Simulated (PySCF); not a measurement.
**BHLYP/cc-pVDZ run of AsF3 (arsenic trifluoride)**

What is the vertical singlet–triplet gap of AsF3 (arsenic trifluoride) at BHLYP/cc-pVDZ? 

Program for the calculation: PySCF 2.14.0.

3 further runs of the same task are left out: 3 set aside as unsound or not needed.

**Experimental background.**

NIST CCCBDB quotes, for the gas: dipole moment 2.59 D.

The runs below are set against these values where they give the same quantity.

### Step 1. The system as given

AsF3: 4 atoms, total charge 0, spin state singlet. SMILES: `F[As](F)F`. Geometry: relaxed at PBE0-D4/def2-TZVP.

Bond lengths: F1–As2 1.715 Å, As2–F3 1.715 Å, As2–F4 1.715 Å. Angles: F1–As2–F3 95.9°, F1–As2–F4 95.9°, F3–As2–F4 95.9°.

### Step 2. A single-point energy at BHLYP/cc-pVDZ

Input file start.xyz:

```xyz
4

F     -0.445870     0.395590     1.362650
As    -0.461950    -0.457240    -0.125630
F      1.203970    -0.865930    -0.112740
F     -0.296160     0.927580    -1.124280
```

Input file calc.py:

```python
from pyscf import gto, dft

mol = gto.M(
    atom='start.xyz',
    max_memory=1860,
    verbose=4,
    basis='cc-pvdz',
)

mf = dft.RKS(mol, xc='bhandhlyp')
mf.conv_tol = 1e-10
mf.grids.level = 5
mf.kernel()
if not mf.converged:
    mf = mf.newton().run(mf.mo_coeff, mf.mo_occ)

energy = mf.e_tot
print(f'total energy: {energy:.8f} hartree')
```

The run is started by

```sh
$ OMP_NUM_THREADS=1 python calc.py
```

The program printed:

```text
PySCF version 2.14.0

[INPUT] num. atoms = 4
[INPUT] num. electrons = 60
[INPUT] charge = 0
[INPUT] spin (= nelec alpha-beta = 2S) = 0
[INPUT] symmetry False subgroup None
[INPUT] Mole.unit = angstrom
[INPUT] Symbol           X                Y                Z      unit          X                Y                Z       unit  Magmom
[INPUT]  1 F     -0.445870000000   0.395590000000   1.362650000000 AA   -0.842572187160   0.747556757617   2.575035303639 Bohr   0.0
[INPUT]  2 As    -0.461950000000  -0.457240000000  -0.125630000000 AA   -0.872958983243  -0.864058373196  -0.237406293029 Bohr   0.0
[INPUT]  3 F      1.203970000000  -0.865930000000  -0.112740000000 AA    2.275173562193  -1.636370543045  -0.213047723283 Bohr   0.0
[INPUT]  4 F     -0.296160000000   0.927580000000  -1.124280000000 AA   -0.559661289051   1.752872158624  -2.124581287326 Bohr   0.0

nuclear repulsion = 325.340009860451
number of shells = 21
number of NR pGTOs = 155
number of NR cGTOs = 69
basis = cc-pvdz
ecp = {}

******** <class 'pyscf.dft.rks.RKS'> ********
method = RKS
initial guess = minao
damping factor = 0
level_shift factor = 0
DIIS = <class 'pyscf.scf.diis.CDIIS'>
diis_start_cycle = 1
diis_space = 8
diis_damp = 0
SCF conv_tol = 1e-10
SCF conv_tol_grad = None
SCF max_cycles = 50
direct_scf = True
direct_scf_tol = 1e-13
XC library pyscf.dft.libxc version 7.0.0
    S. Lehtola, C. Steigemann, M. J.T. Oliveira, and M. A.L. Marques.,  SoftwareX 7, 1–5 (2018)
XC functionals = bhandhlyp
    Defined through Gaussian implementation.
radial grids:
    Treutler-Ahlrichs [JCP 102, 346 (1995); DOI:10.1063/1.469408] (M4) radial grids

becke partition: Becke, JCP 88, 2547 (1988); DOI:10.1063/1.454033
pruning grids: <function nwchem_prune>
grids dens level: 5
symmetrized grids: False
atomic radii adjust function: <function treutler_atomic_radii_adjust>
small_rho_cutoff = 0
Set gradient conv threshold to 1e-05
Initial guess from minao.
tot grids = 176376
init E= -2534.79819442315
  HOMO = -0.372246281010563  LUMO = -0.0286694499131882  gap/eV = 9.34920
cycle= 1 E= -2535.16823407803  delta_E= -0.37  |g|= 0.911  |ddm|= 1.87
  HOMO = -0.374985436508951  LUMO = -0.017343078842761  gap/eV = 9.73194
cycle= 2 E= -2535.1025017483  delta_E= 0.0657  |g|= 1.15  |ddm|= 1.24
  HOMO = -0.41054096746511  LUMO = 0.00382904143356615  gap/eV = 11.27558
cycle= 3 E= -2535.32054632222  delta_E= -0.218  |g|= 0.0238  |ddm|= 0.638
  HOMO = -0.405025375050741  LUMO = 0.011503298764101  gap/eV = 11.33432
cycle= 4 E= -2535.32075537298  delta_E= -0.000209  |g|= 0.00797  |ddm|= 0.0373
  HOMO = -0.405821078835175  LUMO = 0.0110382114722525  gap/eV = 11.34332
cycle= 5 E= -2535.32077776652  delta_E= -2.24e-05  |g|= 0.00138  |ddm|= 0.0111
  HOMO = -0.405582807379493  LUMO = 0.0111669559411893  gap/eV = 11.34034
cycle= 6 E= -2535.32077922042  delta_E= -1.45e-06  |g|= 0.000285  |ddm|= 0.00367
  HOMO = -0.40562342185149  LUMO = 0.0111147796898048  gap/eV = 11.34002
cycle= 7 E= -2535.32077926509  delta_E= -4.47e-08  |g|= 4.73e-05  |ddm|= 0.000582
  HOMO = -0.40561637465993  LUMO = 0.0111226273032819  gap/eV = 11.34005
cycle= 8 E= -2535.32077926583  delta_E= -7.38e-10  |g|= 1.53e-05  |ddm|= 6.2e-05
  HOMO = -0.405615131202806  LUMO = 0.0111235403007739  gap/eV = 11.34004
cycle= 9 E= -2535.32077926587  delta_E= -4e-11  |g|= 8.16e-06  |ddm|= 1.35e-05
  HOMO = -0.405614689050786  LUMO = 0.0111240025416314  gap/eV = 11.34004
Extra cycle  E= -2535.32077926587  delta_E= -3.18e-12  |g|= 1.01e-05  |ddm|= 1.02e-05
converged SCF energy = -2535.32077926587
total energy: -2535.32077927 hartree
```

Wall time 11 s (1 thread of Intel Xeon Platinum 8488C (Sapphire Rapids), shared host); peak memory 0.37 GiB.

### Step 3. The triplet

Input file job.py:

```python
from pyscf import gto, dft

mol = gto.M(
    atom='''
F   -0.445870   0.395590   1.362650
As  -0.461950  -0.457240  -0.125630
F    1.203970  -0.865930  -0.112740
F   -0.296160   0.927580  -1.124280
''',
    spin=2,
    verbose=3,
    charge=0,
    max_memory=1860,
    basis='cc-pvdz',
)

myscf = dft.UKS(mol, xc='bhandhlyp')
myscf.grids.level = 5
myscf.conv_tol = 1e-10
myscf.kernel()
if not myscf.converged:
    myscf = myscf.newton().run(myscf.mo_coeff, myscf.mo_occ)

e_final = myscf.e_tot
print('Final energy', e_final)
```

The run is started by

```sh
$ OMP_NUM_THREADS=1 python job.py
```

The program printed:

```text
WARN: HOMO -0.0286694499131938 >= LUMO -0.372246281010562

WARN: HOMO -0.2040674103518 >= LUMO -0.265969254266563

WARN: HOMO -0.177408666632652 >= LUMO -0.245947967967491

WARN: HOMO -0.170780980641321 >= LUMO -0.223890520546262

WARN: HOMO -0.173472578068504 >= LUMO -0.22324875015734

WARN: HOMO -0.173498192617814 >= LUMO -0.222931006700984

WARN: HOMO -0.173452737080781 >= LUMO -0.222703353732154

WARN: HOMO -0.173518563938893 >= LUMO -0.222733264873398

WARN: HOMO -0.173484586400143 >= LUMO -0.222674916992713

WARN: HOMO -0.173498000368298 >= LUMO -0.222691497774302

WARN: HOMO -0.173502603344764 >= LUMO -0.222691751578784

WARN: HOMO -0.173502020942099 >= LUMO -0.222691185898366

WARN: HOMO -0.17350293573077 >= LUMO -0.222689967441952

WARN: HOMO -0.173502992947775 >= LUMO -0.222690249222544

WARN: HOMO -0.173502992330355 >= LUMO -0.222690357436715

WARN: HOMO -0.173502998043617 >= LUMO -0.222690387089604

WARN: HOMO -0.17350299453879 >= LUMO -0.222690385044412

WARN: HOMO -0.173503004201081 >= LUMO -0.222690410454257

converged SCF energy = -2535.08711461512  <S^2> = 2.0086803  2S+1 = 3.0057813
Final energy -2535.0871146151176
```

It took 24 s on 1 thread of Intel Xeon Platinum 8488C (Sapphire Rapids), shared host; peak memory 0.38 GiB.

### Step 4. Results

Level: BHLYP/cc-pVDZ.

| quantity | value |
| --- | --- |
| singlet: total energy | -2535.32078 Eh |
| singlet: dipole moment | 2.76 D |
| singlet: HOMO energy | -11.04 eV |
| singlet: LUMO energy | 0.30 eV |
| singlet: HOMO–LUMO gap | 11.34 eV |
| triplet: total energy | -2535.08711 Eh |
| triplet: dipole moment | 2.62 D |
| triplet: HOMO energy (highest over α and β) | -4.72 eV |
| triplet: ⟨S²⟩ | 2.009 |
| vertical energy of the triplet above the singlet | 6.358 eV |

At this shape the triplet lies 6.36 eV (147 kcal/mol) above the singlet. Mulliken charges (singlet) run from -0.39 on F1 to +1.18 on As2; they depend strongly on the basis. At BHLYP/cc-pVDZ: The measured dipole moment is 2.59 D (NIST CCCBDB); the computed value is 0.17 D (7 %) too high.
